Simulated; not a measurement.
# Ca2NF: ab initio molecular dynamics, part 2 of 2

Aim: for Ca2NF, run short molecular dynamics at set temperatures.

DFT PBE, scalar-relativistic, plane waves, PAW.

## (7) The last frame on a finer mesh

File input.yaml:

```yaml
crystal:
  lattice:
    - [2.5388372008, -2.5388372008, 5.3692966311]
    - [2.5388372008, -2.5388372008, -5.3692966311]
    - [5.0776744017, 5.0776744017, 0.0]
  atoms:
    - { symbol: Ca, position: [0.2882740433, 0.8487647423, 0.0286759797] }
    - { symbol: Ca, position: [0.933034815, 0.3400251395, 0.5294360394] }
    - { symbol: Ca, position: [0.3375942154, 0.3461515384, 0.2954279087] }
    - { symbol: Ca, position: [0.8042674542, 0.8182296598, 0.7309866073] }
    - { symbol: Ca, position: [0.8172676548, 0.3266554092, 0.0387235678] }
    - { symbol: Ca, position: [0.3084476406, 0.8801612937, 0.546101075] }
    - { symbol: Ca, position: [0.788358491, 0.7994580073, 0.2811786776] }
    - { symbol: Ca, position: [0.2845805118, 0.3316239196, 0.8093749757] }
    - { symbol: "N", position: [0.560512966, 0.5436404339, 0.0394751435] }
    - { symbol: "N", position: [0.1215483586, 0.104914916, 0.5124331155] }
    - { symbol: "N", position: [0.5983942186, 0.0673955222, 0.3168938411] }
    - { symbol: "N", position: [0.1158746346, 0.5882425608, 0.7733002021] }
    - { symbol: F, position: [0.1009933711, 0.6445652816, 0.2858176445] }
    - { symbol: F, position: [0.6507244377, 0.1236672308, 0.7326282422] }
    - { symbol: F, position: [0.0499529127, 0.0271577405, 0.0731861438] }
    - { symbol: F, position: [0.6153970423, 0.5349746097, 0.5513285224] }
basis:
  ecutwfc: 420
kpoints:
  mp_grid: { grid: [6, 6, 4] }
hamiltonian:
  xc: pbe
scf:
  occupations: { method: fermi_dirac, width: 0.2241 }
output:
  forces: true
  stress: true
  eigenvalues: true
  populations: true
```

On the command line:

```console
$ dft run input.yaml --threads 4 --pin off --max-ram 5120MiB --backend cpu --events-out ev --progress --plain --runs-dir out
```

The log of the run:

```text
Warning: RAYON_NUM_THREADS=4 ignored (pool sized by the plan → 4); use --threads N
band count auto-derived: 84 (N_el = 128.0; filled up to band 64; 80 by the electrons, moments and atoms)
Engine: dft, x86_64-unknown-linux-gnu
Pseudopotentials: kind: paw
Pseudopotential: Ca, paw, valence charge 10, recommended cutoff 420 eV (normal), Ca.paw
Pseudopotential: N, paw, valence charge 5, recommended cutoff 420 eV (normal), N.paw
Pseudopotential: F, paw, valence charge 7, recommended cutoff 420 eV (normal), F.paw
Functional definition: PBE
  parameter kappa = 0.804
  parameter beta = 0.06672455060314922
  exchange = pbe_x(kappa = kappa, mu = beta*pi^2/3)
  correlation = pbe_c(beta = beta)
Crystal: 16 atoms, lattice volume = 276.871 Å³
Basis set: ecut = 420 eV, 5361 PW (Γ), exchange–correlation on 90×90×96 points (8 copies of the dense FFT grid, shifted against one another)
Bands: 84, of which v1, the nominal top of the filled ones, is band 64 counted from 1 (63 counted from 0)
Symmetry: 1 space group operations
Space group: P1 (ITA 1), of the structure as read, at distance tolerance 6.5e-5 Å
k-points: 76 of 144 (time reversal used)
Non-local potential: Ca, projectors of the file, l = 0: 3, l = 1: 2, l = 2: 2
Non-local potential: N, projectors of the file, l = 0: 2, l = 1: 2, l = 2: 1
Non-local potential: F, projectors of the file, l = 0: 2, l = 1: 2, l = 2: 1
PAW form: soft (Blöchl's): semilocal exchange-correlation on the pseudo side does not see the compensation charge
PAW one-centre angular grid: Ca, 110 points (default); XC on 64 Gauss nodes
PAW one-centre angular grid: N, 110 points (default); XC on 64 Gauss nodes
PAW one-centre angular grid: F, 110 points (default); XC on 64 Gauss nodes
Initial density: superposition of atomic densities (neutral atoms: chi_scale 0, normalization atom), corrected by the library's trained network
Initial wavefunctions: pseudopotential atomic-orbital guess
Functional: x = pbe(κ = 0.804, μ = 0.2195149727645171), c = pbe(β = 0.06672455060314922)
SCF iter   1: F=—  HF=-19321.440635 eV  |F-HF|=—  |Δ(HF+E_count)|=         —  Δρ=2.15e-3  dr2=1.88e-2  ethr=1.77e-3  ⟨swp⟩=10.5  Hψ=31215  notcnv=0
preconditioner: auto → Kerker (q_TF=auto, 2.399 Å⁻¹)  [metal: Δε(μ)=0.306 eV  Ē_g=8.309 eV  σ=0.224 eV  W_gap=0.32  n_scr=66 (ndim 8)  ℏωp=16.7 eV  f_vac=0.001  D(μ)=0.64/eV (n_scr^D=0)]
SCF iter   2: F=—  HF=-19321.443675 eV  |F-HF|=—  |Δ(HF+E_count)|=   3.04e-3  Δρ=1.21e-3  dr2=9.04e-3  ethr=1.47e-5  ⟨swp⟩=2.1  Hψ=8880  notcnv=0
SCF iter   3: F=—  HF=-19321.443616 eV  |F-HF|=—  |Δ(HF+E_count)|=   5.90e-5  Δρ=6.27e-4  dr2=2.41e-3  ethr=7.06e-6  ⟨swp⟩=2.0  Hψ=7305  notcnv=0
SCF iter   4: F=—  HF=-19321.443269 eV  |F-HF|=—  |Δ(HF+E_count)|=   3.47e-4  Δρ=2.30e-4  dr2=5.25e-4  ethr=1.89e-6  ⟨swp⟩=2.0  Hψ=7648  notcnv=0
SCF iter   5: F=—  HF=-19321.443193 eV  |F-HF|=—  |Δ(HF+E_count)|=   7.67e-5  Δρ=9.42e-5  dr2=8.27e-5  ethr=4.10e-7  ⟨swp⟩=2.0  Hψ=7476  notcnv=0
SCF iter   6: F=—  HF=-19321.442962 eV  |F-HF|=—  |Δ(HF+E_count)|=   2.31e-4  Δρ=5.43e-5  dr2=1.81e-5  ethr=6.46e-8  ⟨swp⟩=2.0  Hψ=8024  notcnv=0
SCF iter   7: F=—  HF=-19321.442959 eV  |F-HF|=—  |Δ(HF+E_count)|=   3.09e-6  Δρ=2.50e-5  dr2=3.38e-6  ethr=1.41e-8  ⟨swp⟩=2.1  Hψ=10410  notcnv=0
SCF iter   8: F=—  HF=-19321.442958 eV  |F-HF|=—  |Δ(HF+E_count)|=   6.17e-7  Δρ=9.77e-6  dr2=5.83e-7  ethr=2.64e-9  ⟨swp⟩=2.0  Hψ=10528  notcnv=0
SCF iter   9: F=—  HF=-19321.442958 eV  |F-HF|=—  |Δ(HF+E_count)|=   6.48e-8  Δρ=4.40e-6  dr2=1.03e-7  ethr=4.56e-10  ⟨swp⟩=2.0  Hψ=8430  notcnv=0
SCF iter  10: F=-19321.442958 eV  HF=-19321.442958 eV  |F-HF|=1.11e-8  |Δ(HF+E_count)|=   1.06e-8  Δρ=1.81e-6  dr2=1.89e-8  ethr=7.81e-11  ⟨swp⟩=8.2  Hψ=21945  notcnv=0
SCF 1 converged in 10 iterations: F = -19321.442958 eV  dr2 = 1.89e-8
SCF converged after 10 iterations
Free energy (F): -19321.442958 eV
Harris-Foulkes:  -19321.442958 eV  (|F-HF|=1.11e-8)
Internal energy: -19321.281334 eV  (E = F + TS)
E sigma→0 (E₀):  -19321.362146 eV
Entropy (-TS):   -0.161624 eV (-10.102 meV/atom)
Fermi energy:    8.206636 eV
--- Per-component energies (eV) ---
  E_band       = -1164.623425
  E_kinetic    = 3564.559051
  E_local      = -8686.489044  (includes V_loc(G=0)·N_el)
  E_nonlocal   = 984.046261
  E_hartree    = 2957.986338
  E_xc         = -1662.690062
  E_vxc        = -2090.697872  (∫ρ·V_xc dr)
  E_paw        = -8173.895160  (= ΣΔE_a)
  E_vpaw       = -852.024521  (= ΣTr[D̂ρ^β])
  E_aug_tail   = 0.008527  (compensation charges beyond the density's cutoff)
  E_ewald      = -8304.807244
  E_smearing   = -0.161624  (= −TS)
  E_closure    = -0.000000  (closes the sum)
  Σ components = -19321.442958   (vs F -19321.442958, Δ=0.00e0)
--- Forces (eV/Å), atoms counted from 1 ---
  atom   1  Ca     0.42880126     0.35196644     1.72328378
  atom   2  Ca    -1.54134901     1.10697950    -1.60215778
  atom   3  Ca     0.14953484    -0.38760834     1.79949435
  atom   4  Ca     0.69508453     0.87658204     0.50448623
  atom   5  Ca    -0.48450171     0.40165323    -1.42557667
  atom   6  Ca     0.12051963    -1.26930485     0.44682672
  atom   7  Ca     0.00643488    -0.72575495    -1.17628973
  atom   8  Ca     1.01361662    -1.23507970     0.13906869
  atom   9  N      0.09835855    -0.14839926     0.45040052
  atom  10  N      0.40223551     1.73117205    -0.61392607
  atom  11  N     -0.81910069    -1.11120393     0.26389765
  atom  12  N      0.49486755     0.33394116    -0.46111992
  atom  13  F     -0.55567564     0.60443152     0.32936866
  atom  14  F      0.43670986     1.18133292     0.44261115
  atom  15  F     -0.15360509    -1.10221079    -0.39572706
  atom  16  F     -0.29191774    -0.60847759    -0.42465776
  max |Σ_I F_I| component: 1.94e-5 eV/Å
--- Stress (GPa, compression-positive) ---
       -3.124628       0.564578       0.294506
        0.564578      -4.220103      -2.183174
        0.294506      -2.183174      -2.888243
  P = ⅓ Tr σ = -3.4110 GPa (-34.110 kbar)
--- Band table (eV; the first three rows and the last of 76) ---
  k-point 0: bands = ["-33.5535", "-33.2128", "-33.1835", "-32.5626", "-32.4913", "-32.4826", "-32.0061", "-31.7047", "-17.6789", "-17.6079", "-17.2231", "-16.8612", "-14.5791", "-14.5315", "-14.4033", "-14.3767", "-14.3277", "-14.2437", "-14.1554", "-14.0955", "-14.0122", "-13.7881", "-13.7390", "-13.7130", "-13.6416", "-13.6079", "-13.5569", "-13.4848", "-13.4225", "-13.3429", "-13.1544", "-13.0332", "-12.9820", "-12.9000", "-12.8399", "-12.6523", "-4.0970", "-3.8264", "-3.4652", "-3.2003", "0.5198", "0.7345", "0.7774", "0.8438", "0.9143", "1.0366", "1.2705", "1.3073", "1.4301", "1.5335", "1.6214", "1.8462", "5.5461", "5.6963", "5.8317", "5.9440", "6.2383", "6.5092", "6.7318", "6.8814", "6.9552", "7.1206", "7.2450", "7.3647", "8.1072", "9.2848", "9.9595", "10.0878", "10.1723", "10.5751", "10.7930", "10.8834", "10.9800", "11.1265", "11.3296", "11.4659", "11.4904", "11.6394", "11.7905", "11.8298", "12.1012", "12.2018", "12.3325", "12.4231"]
  k-point 1: bands = ["-33.5535", "-33.2127", "-33.1835", "-32.5620", "-32.4918", "-32.4827", "-32.0061", "-31.7048", "-17.6759", "-17.6042", "-17.2287", "-16.8638", "-14.5778", "-14.5290", "-14.4016", "-14.3737", "-14.3291", "-14.2434", "-14.1551", "-14.0936", "-14.0108", "-13.7711", "-13.7397", "-13.7118", "-13.6416", "-13.6101", "-13.5568", "-13.4848", "-13.4408", "-13.3534", "-13.1595", "-13.0260", "-12.9840", "-12.8997", "-12.8391", "-12.6539", "-4.0483", "-3.8187", "-3.5141", "-3.2136", "0.5305", "0.7580", "0.7902", "0.8535", "0.9326", "1.0344", "1.2513", "1.2912", "1.4222", "1.5302", "1.6199", "1.8433", "5.6438", "5.7486", "5.9025", "6.0160", "6.1914", "6.4429", "6.6135", "6.7464", "6.8816", "6.9789", "7.1755", "7.3709", "8.5320", "9.4278", "9.8871", "10.0640", "10.1679", "10.6271", "10.7337", "10.8626", "11.0068", "11.1244", "11.3016", "11.4401", "11.5189", "11.6088", "11.6967", "11.7755", "12.0408", "12.1194", "12.2890", "12.4283"]
  k-point 2: bands = ["-33.5535", "-33.2127", "-33.1835", "-32.5614", "-32.4924", "-32.4828", "-32.0061", "-31.7048", "-17.6728", "-17.6003", "-17.2345", "-16.8664", "-14.5765", "-14.5264", "-14.4000", "-14.3697", "-14.3315", "-14.2431", "-14.1549", "-14.0916", "-14.0095", "-13.7549", "-13.7399", "-13.7066", "-13.6418", "-13.6172", "-13.5493", "-13.4829", "-13.4696", "-13.3614", "-13.1638", "-13.0198", "-12.9858", "-12.8994", "-12.8382", "-12.6555", "-3.9831", "-3.8221", "-3.5666", "-3.2287", "0.5423", "0.7829", "0.8038", "0.8620", "0.9510", "1.0339", "1.2279", "1.2794", "1.4088", "1.5296", "1.6176", "1.8404", "5.8008", "5.8731", "5.8888", "6.0900", "6.1971", "6.3018", "6.4750", "6.5872", "6.8283", "6.8856", "7.1346", "7.3756", "9.0824", "9.4046", "9.7918", "10.0630", "10.1649", "10.5741", "10.6296", "10.9492", "11.0022", "11.1024", "11.3241", "11.4020", "11.4629", "11.6306", "11.6679", "11.8807", "11.9346", "12.0353", "12.1723", "12.2606"]
  k-point 75: bands = ["-33.5533", "-33.2124", "-33.1836", "-32.5613", "-32.4925", "-32.4830", "-32.0064", "-31.7050", "-17.6739", "-17.6006", "-17.2433", "-16.8563", "-14.5714", "-14.5285", "-14.4037", "-14.3678", "-14.3311", "-14.2252", "-14.1562", "-14.1032", "-14.0081", "-13.7535", "-13.7414", "-13.7040", "-13.6482", "-13.6086", "-13.5509", "-13.4877", "-13.4675", "-13.3622", "-13.1639", "-13.0287", "-12.9756", "-12.9006", "-12.8454", "-12.6561", "-3.9217", "-3.8347", "-3.5822", "-3.2494", "0.5500", "0.7547", "0.8266", "0.8487", "0.9473", "1.0403", "1.2405", "1.2830", "1.4088", "1.4936", "1.6066", "1.8410", "5.6662", "5.7933", "5.9964", "6.1293", "6.1551", "6.2516", "6.4493", "6.7043", "6.8482", "7.0673", "7.1259", "7.2718", "9.2996", "9.6308", "9.8198", "9.9464", "10.1812", "10.2797", "10.3322", "10.4662", "10.7010", "10.9371", "11.1793", "11.4156", "11.5074", "11.9209", "11.9874", "12.0845", "12.2379", "12.3048", "12.4877", "12.5851"]
--- Löwdin populations: 16 sites ---
  site symbol       q [e]
     0     Ca      8.4581
     1     Ca      8.4012
     2     Ca      8.4013
     3     Ca      8.4557
     4     Ca      8.4849
     5     Ca      8.4154
     6     Ca      8.4250
     7     Ca      8.4385
     8      N      6.6435
     9      N      6.7215
    10      N      6.5652
    11      N      6.6864
    12      F      7.7534
    13      F      7.7501
    14      F      7.7543
    15      F      7.7497
  spilling = 0.022624 (of n_electrons = 128.000000)
```

Wall time 24 s (4 threads of an x86-64 CPU, shared host).

The SCF converged, but the job hit its time limit in the analysis after it, so its record is incomplete and it isn't used below.

## (8) Results

This closing draws on all 2 parts.

```
                                                 quantity                       value
               mean temperature, second half (2600 K run)        2305 K, spread 513 K
                  mean pressure, second half (2600 K run)                     2.9 GPa
mean potential energy above the perfect cell (2600 K run)                292 meV/atom
       mean square move, first to last frame (2600 K run)  Ca 0.15, F 0.21, N 0.06 Å²
```

What this shows: Over the second half of the 2600 K run the temperature averages 2305 K, with a standard deviation of 513 K. Among the stored frames no atom gets farther than 0.9 Å from its first place (drift of the whole removed), against a shortest distance of 2.45 Å, so within this short run the atoms stay near their sites. The trajectories are far too short for converged averages.
